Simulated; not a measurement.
Write the native input for the program that does the following.

```
Task                : projected density of states
Functional          : LDA
Potentials or basis : built-in PAW
Cutoff              : 420 eV (not typed: the program's choice for these potentials)
k mesh              : 6 × 6 × 6
Occupations         : fermi-dirac, width 0.05 eV
Spin                : no spin polarisation
Hubbard terms       : Sc d U = 8 eV
Hubbard projectors  : ortho-atomic (the default)
Double counting     : fll (the default)
```

The system is Sc3PbC.

```
Pb Sc C
1.0
     4.55407    0.00000    0.00000
     0.00000    4.55407    0.00000
     0.00000    0.00000    4.55407
Pb Sc C
1 3 1
Direct
  0.00000 0.00000 0.00000
  0.50000 0.00000 0.50000
  0.50000 0.50000 0.00000
  0.00000 0.50000 0.50000
  0.50000 0.50000 0.50000
```

The cell comes from a database or a generator and needn't be the stable form of this composition.

These files were run (other wordings do the same):

input.yaml

```yaml
crystal:
  lattice:
    - [4.55407219, 0.0, 0.0]
    - [0.0, 4.55407219, 0.0]
    - [0.0, 0.0, 4.55407219]
  atoms:
    - { symbol: Pb, position: [0.0, 0.0, 0.0] }
    - { symbol: Sc, position: [0.5, 0.0, 0.5] }
    - { symbol: Sc, position: [0.5, 0.5, 0.0] }
    - { symbol: Sc, position: [0.0, 0.5, 0.5] }
    - { symbol: C, position: [0.5, 0.5, 0.5] }
hamiltonian:
  xc: lda
  pseudopotentials: { kind: paw }
  hubbard: { sites: [{ species: Sc, l: d, u_eff: 8.0 }] }
kpoints:
  mp_grid: { grid: [6, 6, 6] }
scf:
  occupations: { method: fermi_dirac, width: 0.05 }
  n_extra_bands: 12
output:
  forces: true
  stress: true
  eigenvalues: true
  dos: { projected: true, de: 0.05, nscf_kmesh: { grid: [9, 9, 9] } }
  write_density: true
  write_potential: true
  elf: true
  volumetric_format: npy
```

Potentials or basis: built-in PAW.

Launch:

```sh
$ dft run input.yaml --threads 2 --pin off --max-ram 5632MiB --backend cpu --events-out ev --progress --plain --runs-dir out
```

It gave:

The pressure is 7.0 GPa. The band gap on the k mesh is none (metal or under the smearing width) and the density of states at the Fermi level is 4.60 states/eV per cell.

Caveat: U without spin polarisation on a metal has little footing; the PAW data sets come from PBE, with cores solved anew for the run's functional, which leaves a small shift of forces and pressure; the U is typed as a test and isn't derived for this compound; the density of states is complete only up to the lowest level of the last band computed.

Wall time 8.9 s on 2 threads of Arm Neoverse V1, on a shared host, peak memory 0.45 GiB.
